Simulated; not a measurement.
# CdTe: random displacements, part 3 of 3

Aim: for CdTe, compute energies and forces of randomly disturbed cells.

DFT PBE, scalar-relativistic, plane waves, PAW. The steps go on from the part before.

### Step 15. Changed: pseudopotentials.kind nc, pseudopotentials.accuracy standard

The COD entry's cell or inner coordinates are ideal or old and differ from later refinements, so a difference from it is no clean test against experiment.

Contents of input.yaml:

```yaml
crystal:
  lattice:
    - [6.5520424602, -0.0704500421, -0.235100581]
    - [0.0704500421, -6.9609547611, -0.1106906009]
    - [0.235100581, -0.1106906009, -6.4141138918]
  atoms:
    - { symbol: Cd, position: [0.0134331278, 0.4959937292, 0.4921827427] }
    - { symbol: Cd, position: [0.4991970352, 0.0054272666, 0.5031563114] }
    - { symbol: Cd, position: [0.4897898724, 0.501113546, 0.0025093323] }
    - { symbol: Cd, position: [0.0066665984, -0.0096143996, 0.006036117] }
    - { symbol: Te, position: [0.7490486846, 0.764349736, 0.7589096851] }
    - { symbol: Te, position: [0.2476217482, 0.2480164834, 0.731944468] }
    - { symbol: Te, position: [0.2453127003, 0.7418412554, 0.2461788161] }
    - { symbol: Te, position: [0.7489302331, 0.2528723831, 0.2590825274] }
basis:
  ecutwfc: 420
kpoints:
  mp_grid: { grid: [4, 4, 4] }
hamiltonian:
  xc: pbe
  pseudopotentials: { kind: nc, accuracy: standard }
scf:
  occupations: { method: gaussian, width: 0.05 }
output:
  forces: true
  eigenvalues: true
  stress: true
```

On the command line:

```sh
> dft run input.yaml --threads 2 --pin off --max-ram 5120MiB --backend cpu --events-out ev --progress --plain --runs-dir out
```

Log:

```text
Warning: basis.ecutwfc = 420 eV is below the records' recommended 1387.780699 eV, and the density's cutoff is lower with it unless basis.ecutrho_ratio is high enough to keep the records' density cutoff: compare with a run at a higher cutoff
Warning: RAYON_NUM_THREADS=2 ignored (pool sized by the plan → 2); use --threads N
Engine: dft, x86_64-unknown-linux-gnu
Pseudopotentials: kind: nc
Pseudopotential: Cd, nc, valence charge 20, recommended cutoff 1387.780699 eV (normal), Cd.nc.paw (PseudoDojo's, or run here from an input of PseudoDojo's; its table is named by hamiltonian.pseudopotentials.accuracy)
Pseudopotential: Te, nc, valence charge 16, recommended cutoff 1120 eV (normal), Te.nc.paw (PseudoDojo's, or run here from an input of PseudoDojo's; its table is named by hamiltonian.pseudopotentials.accuracy)
Functional definition: PBE
  parameter kappa = 0.804
  parameter beta = 0.06672455060314922
  exchange = pbe_x(kappa = kappa, mu = beta*pi^2/3)
  correlation = pbe_c(beta = beta)
Crystal: 8 atoms, lattice volume = 292.045 Å³
Basis set: ecut = 420 eV, 5701 PW (Γ), exchange–correlation on 90×96×90 points (8 copies of the dense FFT grid, shifted against one another)
Bands: 87, of which v1, the nominal top of the filled ones, is band 72 counted from 1 (71 counted from 0)
Symmetry: 1 space group operations
Space group: P1 (ITA 1), of the structure as read, at distance tolerance 6.6e-5 Å
k-points: 36 of 64 (time reversal used)
Non-local potential: Cd, projectors of the file, l = 0: 2, l = 1: 2, l = 2: 2
Non-local potential: Te, projectors of the file, l = 0: 3, l = 1: 2, l = 2: 2, l = 3: 2
Initial density: superposition of atomic densities (chi_scale 0.1, normalization cell, long waves kept (reshape's long-wave potential 0.00 eV rms))
Initial wavefunctions: pseudopotential atomic-orbital guess
Functional: x = pbe(κ = 0.804, μ = 0.2195149727645171), c = pbe(β = 0.06672455060314922)
SCF iter   1: F=—  HF=-29986.724141 eV  |F-HF|=—  |Δ(HF+E_count)|=         —  Δρ=3.69e-1  dr2=1.22e2  ethr=3.10e-3  ⟨swp⟩=6.2  Hψ=13821  notcnv=0  defer=57
preconditioner: auto → Resta (q_TF=auto, 2.425 Å⁻¹)  ε∞=4.9  [insulator: Δε(μ)=0.403 eV  Ē_g=9.291 eV  σ=0.050 eV  W_gap=1.00  n_scr=78 (ndim 8)  ℏωp=18.4 eV  f_vac=0.174  D(μ)=0.00/eV (n_scr^D=0)  ε∞_Penn≈4.9]
SCF iter   2: F=—  HF=-29937.449945 eV  |F-HF|=—  |Δ(HF+E_count)|=    4.93e1  Δρ=1.66e-1  dr2=1.78e1  ethr=3.10e-3  ⟨swp⟩=3.0  Hψ=7755  notcnv=0  defer=353
SCF iter   3: F=—  HF=-29929.024141 eV  |F-HF|=—  |Δ(HF+E_count)|=    8.43e0  Δρ=2.98e-2  dr2=4.73e-1  ethr=3.10e-3  ⟨swp⟩=2.0  Hψ=6231  notcnv=0  defer=213
automatic band count: iteration 3 solves 83 bands in place of 87: the levels show a gap, and the empty bands left out lie too high to hold charge; the band table lists the bands solved (type scf.n_extra_bands for more)
SCF iter   4: F=—  HF=-29928.887450 eV  |F-HF|=—  |Δ(HF+E_count)|=   1.37e-1  Δρ=3.69e-3  dr2=8.17e-3  ethr=3.28e-4  ⟨swp⟩=2.0  Hψ=5655  notcnv=0  defer=213
SCF iter   5: F=—  HF=-29928.889218 eV  |F-HF|=—  |Δ(HF+E_count)|=   1.77e-3  Δρ=3.77e-4  dr2=3.65e-4  ethr=5.67e-6  ⟨swp⟩=2.4  Hψ=5335  notcnv=0  defer=213
SCF iter   6: F=—  HF=-29928.889656 eV  |F-HF|=—  |Δ(HF+E_count)|=   4.38e-4  Δρ=9.04e-5  dr2=3.69e-5  ethr=2.54e-7  ⟨swp⟩=2.0  Hψ=3942  notcnv=0  defer=213
SCF iter   7: F=—  HF=-29928.890770 eV  |F-HF|=—  |Δ(HF+E_count)|=   1.11e-3  Δρ=5.34e-5  dr2=5.84e-6  ethr=2.56e-8  ⟨swp⟩=2.0  Hψ=5367  notcnv=0  defer=213
SCF iter   8: F=—  HF=-29928.890775 eV  |F-HF|=—  |Δ(HF+E_count)|=   5.32e-6  Δρ=1.47e-5  dr2=8.04e-7  ethr=4.06e-9  ⟨swp⟩=2.0  Hψ=4791  notcnv=0  defer=213
SCF iter   9: F=-29928.890777 eV  HF=-29928.890777 eV  |F-HF|=1.46e-8  |Δ(HF+E_count)|=   1.41e-6  Δρ=8.05e-6  dr2=6.08e-8  ethr=6.94e-11  ⟨swp⟩=13.1  Hψ=19008  notcnv=0
SCF 1 converged in 9 iterations: F = -29928.890777 eV  dr2 = 6.08e-8
SCF converged after 9 iterations
Free energy (F): -29928.890777 eV
Harris-Foulkes:  -29928.890777 eV  (|F-HF|=1.46e-8)
Internal energy: -29928.890777 eV  (E = F + TS)
E sigma→0 (E₀):  -29928.890777 eV
Fermi energy:    7.371170 eV
--- Per-component energies (eV) ---
  E_band       = -3381.223583
  E_kinetic    = 11812.550117
  E_local      = -29210.160626  (includes V_loc(G=0)·N_el)
  E_nonlocal   = -2038.797529
  E_hartree    = 9926.069716
  E_xc         = -5166.483712
  E_vxc        = -3796.952960  (∫ρ·V_xc dr)
  E_ewald      = -15252.068744
  E_smearing   = -0.000000  (= −TS)
  E_closure    = 0.000000  (closes the sum)
  Σ components = -29928.890777   (vs F -29928.890777, Δ=0.00e0)
--- Forces (eV/Å), atoms counted from 1 ---
  atom   1  Cd    -1.06799488     0.07923538    -0.31925004
  atom   2  Cd     0.04381586     0.83084467     0.23501105
  atom   3  Cd     0.40889237     0.64257226     0.47635079
  atom   4  Cd    -0.40968125    -0.28113292     0.19732694
  atom   5  Te     0.21690524     0.38052080     0.21900433
  atom   6  Te    -0.00439124    -0.30263995    -1.08744684
  atom   7  Te     0.46163654    -0.93986476    -0.29499847
  atom   8  Te     0.35035569    -0.40849989     0.57451037
  max |Σ_I F_I| component: 1.04e-3 eV/Å
--- Stress (GPa, compression-positive) ---
       -1.378916       0.541744       2.224807
        0.541744      -3.194555      -1.305931
        2.224807      -1.305931      -1.104456
  P = ⅓ Tr σ = -1.8926 GPa (-18.926 kbar)
--- Band table (eV; the first three rows and the last of 36) ---
  k-point 0: bands = ["-94.2342", "-94.1749", "-94.1305", "-93.9855", "-64.0050", "-64.0039", "-63.9941", "-63.9909", "-63.9872", "-63.9812", "-63.9731", "-63.9682", "-63.9645", "-63.9620", "-63.9556", "-63.9454", "-28.7241", "-28.6896", "-28.6324", "-28.6090", "-28.5713", "-28.4647", "-28.4068", "-28.3717", "-28.3395", "-28.3128", "-28.3063", "-28.2148", "-28.1735", "-28.1567", "-28.1400", "-28.0698", "-28.0346", "-28.0110", "-27.9594", "-27.8809", "-4.3351", "-4.0771", "-3.8579", "-3.7344", "-1.4482", "-1.3890", "-1.3614", "-1.3203", "-1.2991", "-1.2800", "-1.2656", "-1.2406", "-1.2184", "-1.1809", "-1.1487", "-1.1292", "-1.1261", "-1.0888", "-1.0818", "-1.0672", "-0.9813", "-0.7355", "-0.6552", "-0.6335", "2.9861", "3.2785", "3.3858", "4.9203", "4.9851", "5.0120", "5.0964", "5.1355", "5.5934", "6.5933", "6.7683", "7.0619", "7.6804", "9.3505", "9.4744", "9.5726", "9.9302", "10.0335", "10.6976", "11.0190", "11.5139", "11.7159", "14.5500"]
  k-point 1: bands = ["-94.1959", "-94.1243", "-94.0792", "-93.9922", "-64.0058", "-63.9944", "-63.9907", "-63.9852", "-63.9785", "-63.9732", "-63.9703", "-63.9672", "-63.9631", "-63.9545", "-63.9524", "-63.9485", "-28.6302", "-28.6017", "-28.5387", "-28.5178", "-28.4708", "-28.4288", "-28.4060", "-28.3562", "-28.3176", "-28.2581", "-28.2437", "-28.1760", "-28.1405", "-28.1142", "-28.0920", "-28.0586", "-28.0186", "-28.0008", "-27.9739", "-27.9151", "-4.2998", "-4.0859", "-3.8629", "-3.7467", "-1.3868", "-1.3503", "-1.3276", "-1.3106", "-1.2939", "-1.2545", "-1.2271", "-1.2057", "-1.1928", "-1.1726", "-1.1505", "-1.1208", "-1.0951", "-1.0842", "-1.0535", "-1.0332", "-0.9958", "-0.7591", "-0.6807", "-0.6279", "3.0871", "3.3322", "3.7485", "4.8510", "4.8802", "4.9363", "5.1086", "5.2205", "5.3503", "5.8444", "6.3059", "6.5388", "8.8138", "9.5690", "9.9694", "10.1296", "10.2694", "10.5883", "10.8963", "11.3173", "11.7553", "12.1452", "13.7696"]
  k-point 2: bands = ["-94.2170", "-94.1943", "-94.1457", "-94.0868", "-64.0040", "-63.9980", "-63.9954", "-63.9915", "-63.9835", "-63.9797", "-63.9775", "-63.9711", "-63.9661", "-63.9627", "-63.9600", "-63.9500", "-28.7810", "-28.7061", "-28.6762", "-28.6182", "-28.5844", "-28.4826", "-28.4588", "-28.3980", "-28.3532", "-28.3127", "-28.2582", "-28.2233", "-28.2014", "-28.1515", "-28.1329", "-28.1121", "-28.0837", "-28.0655", "-27.9898", "-27.9272", "-4.2601", "-4.1050", "-3.8748", "-3.7642", "-1.4417", "-1.4120", "-1.3678", "-1.3327", "-1.3182", "-1.2619", "-1.2543", "-1.2300", "-1.2217", "-1.1979", "-1.1497", "-1.1331", "-1.1061", "-1.0775", "-1.0611", "-1.0366", "-0.9969", "-0.9924", "-0.6740", "-0.6556", "3.2371", "3.3482", "4.5449", "4.5926", "4.7368", "4.7815", "4.9115", "4.9297", "5.6238", "5.6897", "5.8061", "5.8577", "9.8374", "9.9343", "10.0806", "10.1135", "11.2230", "11.3576", "11.7335", "11.9506", "12.3735", "12.4741", "12.6142"]
  k-point 35: bands = ["-94.3137", "-94.1440", "-94.0872", "-94.0270", "-64.0118", "-64.0027", "-63.9968", "-63.9886", "-63.9858", "-63.9780", "-63.9757", "-63.9680", "-63.9599", "-63.9538", "-63.9517", "-63.9396", "-28.7813", "-28.6372", "-28.6223", "-28.6136", "-28.5739", "-28.4421", "-28.4131", "-28.4080", "-28.3364", "-28.3021", "-28.2891", "-28.2149", "-28.1804", "-28.1683", "-28.1521", "-28.0505", "-28.0377", "-27.9783", "-27.9574", "-27.8884", "-4.2517", "-4.0967", "-3.8832", "-3.7713", "-1.4018", "-1.3726", "-1.3374", "-1.3142", "-1.3044", "-1.2884", "-1.2811", "-1.2121", "-1.1825", "-1.1714", "-1.1490", "-1.1341", "-1.1060", "-1.0965", "-1.0464", "-1.0410", "-0.9650", "-0.7856", "-0.7080", "-0.6786", "2.8667", "2.9817", "3.0547", "3.1666", "5.7516", "5.7951", "5.9477", "6.0348", "6.1241", "6.1870", "6.3952", "6.5272", "8.7729", "8.8184", "8.9222", "9.1111", "11.6661", "11.7168", "11.8430", "12.0395", "12.1887", "12.2864", "12.5066"]
```

Wall time 50 s (2 threads of Intel Xeon Platinum 8259CL at 2.50GHz (Skylake/Cascade Lake), shared host); peak memory 0.87 GiB.

```
    run     ending   energy change  pressure (GPa)  gap (eV)  force (eV/Å)  cycles  time
step 14  converged               -             0.3      0.33          0.93       8  38 s
variant  converged  not comparable            -1.9      0.62          1.13       9  50 s
```

A change of potentials puts the total energy on another scale; the pressure goes from 0.3 to -1.9 GPa, the gap on the mesh goes from 0.33 to 0.62 eV and the largest force goes from 0.93 to 1.13 eV/Å. The cutoff is far under what these potentials recommend, so these values carry a basis error that can be large.

### Step 16. Point rms move = 0.335 Å

Contents of input.yaml:

```yaml
crystal:
  lattice:
    - [6.41, 0.0, 0.0]
    - [0.0, -6.41, 0.0]
    - [0.0, 0.0, -6.41]
  atoms:
    - { symbol: Cd, position: [-0.0021062337, 0.5310696486, 0.5397275411] }
    - { symbol: Cd, position: [0.4919607143, 0.0017939945, 0.5011921018] }
    - { symbol: Cd, position: [0.5038198659, 0.5193181024, 0.0443036812] }
    - { symbol: Cd, position: [0.048821958, 0.0365358033, -0.0448550155] }
    - { symbol: Te, position: [0.7081934158, 0.7340184545, 0.7532785769] }
    - { symbol: Te, position: [0.2393535988, 0.2497243269, 0.7044257649] }
    - { symbol: Te, position: [0.2359392047, 0.7507802196, 0.2312872331] }
    - { symbol: Te, position: [0.7740174761, 0.1767594502, 0.2706401165] }
basis:
  ecutwfc: 420
kpoints:
  mp_grid: { grid: [4, 4, 4] }
hamiltonian:
  xc: pbe
scf:
  occupations: { method: gaussian, width: 0.05 }
output:
  forces: true
  stress: true
  eigenvalues: true
```

On the command line:

```sh
> dft run input.yaml --threads 2 --pin off --max-ram 5120MiB --backend cpu --events-out ev --progress --plain --runs-dir out
```

Log, shortened:

```text
[...]
SCF converged after 8 iterations
Free energy (F): -60939.153085 eV
[...]
E sigma→0 (E₀):  -60939.153085 eV
Fermi energy:    8.435197 eV
[...]
--- Forces (eV/Å), atoms counted from 1 ---
  atom   1  Cd    -0.61524487    -0.15757848     1.39138638
  atom   2  Cd    -0.34984287     1.06601264     0.31309414
  atom   3  Cd     0.90862801     2.03785332     0.03611421
  atom   4  Cd    -2.04473528     1.89761140    -1.85158182
  atom   5  Te     0.66327404    -0.68583059    -0.29577814
  atom   6  Te     1.93128083    -1.74087581     0.18708446
  atom   7  Te    -1.08013394    -0.44622652    -0.90410902
  atom   8  Te     0.58677485    -1.97097815     1.12377712
[...]
--- Stress (GPa, compression-positive) ---
        6.970271       0.969234       4.387116
        0.969234       5.902500      -2.066789
        4.387116      -2.066789       6.533673
  P = ⅓ Tr σ = 6.4688 GPa (64.688 kbar)
--- Band table (eV; the first three rows and the last of 36) ---
[...]
```

It took 38 s on 2 threads of Intel Xeon Platinum 8259CL at 2.50GHz (Skylake/Cascade Lake), shared host; peak memory 0.96 GiB.

### Step 17. All points together

All points in order; energies are free energies above the reference cell:

```
rms move (Å)  ΔE (meV/atom)  largest force (eV/Å)  shortest distance (Å)  pressure (GPa)  gap on the mesh (eV)
       0.000            0.0                  0.00                   2.78             4.2                  0.87
       0.051           18.3                  0.99                   2.65             4.7                  0.86
       0.085           15.9                  0.93                   2.71             0.3                  0.33
       0.148           96.4                  2.72                   2.50             5.5                  0.81
       0.266          195.4                  3.13                   2.46             6.2                  0.70
       0.335          235.0                  3.35                   2.44             6.5                  0.68
       0.384          578.0                 11.14                   2.17            10.2                  0.29
       0.480         1680.0                 23.64                   1.97            26.1                  0.39
       0.520          954.6                 12.31                   2.15            15.6                  0.58
```

### Step 18. What came out

This closing draws on all 3 parts.

```
                                                                                        quantity                                                                                             value
                                                                                  costliest cell                                                         1680.0 meV/atom at an rms move of 0.480 Å
                                          step 6, run with an altered structure (against step 5)                                                                                           refused
step 11, run with pseudopotentials.kind nc, pseudopotentials.accuracy standard (against step 10)   converged; the pressure goes from 6.2 to 3.2 GPa; the gap on the mesh goes from 0.70 to 0.95 eV
                                      step 13, run with mp_grid.grid [5, 5, 5] (against step 12)                                                                                     -0.5 meV/atom
step 15, run with pseudopotentials.kind nc, pseudopotentials.accuracy standard (against step 14)  converged; the pressure goes from 0.3 to -1.9 GPa; the gap on the mesh goes from 0.33 to 0.62 eV
```

In words: The cost runs from 15.9 to 1680.0 meV/atom. Energy over the square of the rms move lies between 2.1 and 7.3 eV/Å² per atom; a harmonic solid under isotropic random moves would keep it roughly constant, while strain and close contacts change it. The gap on the mesh stays between 0.29 and 0.87 eV. Spin-orbit coupling is left out, which matters for the bands of Te. Where forces pass 15 eV/Å atoms stand far too close, the PAW spheres overlap strongly and those numbers are rough.
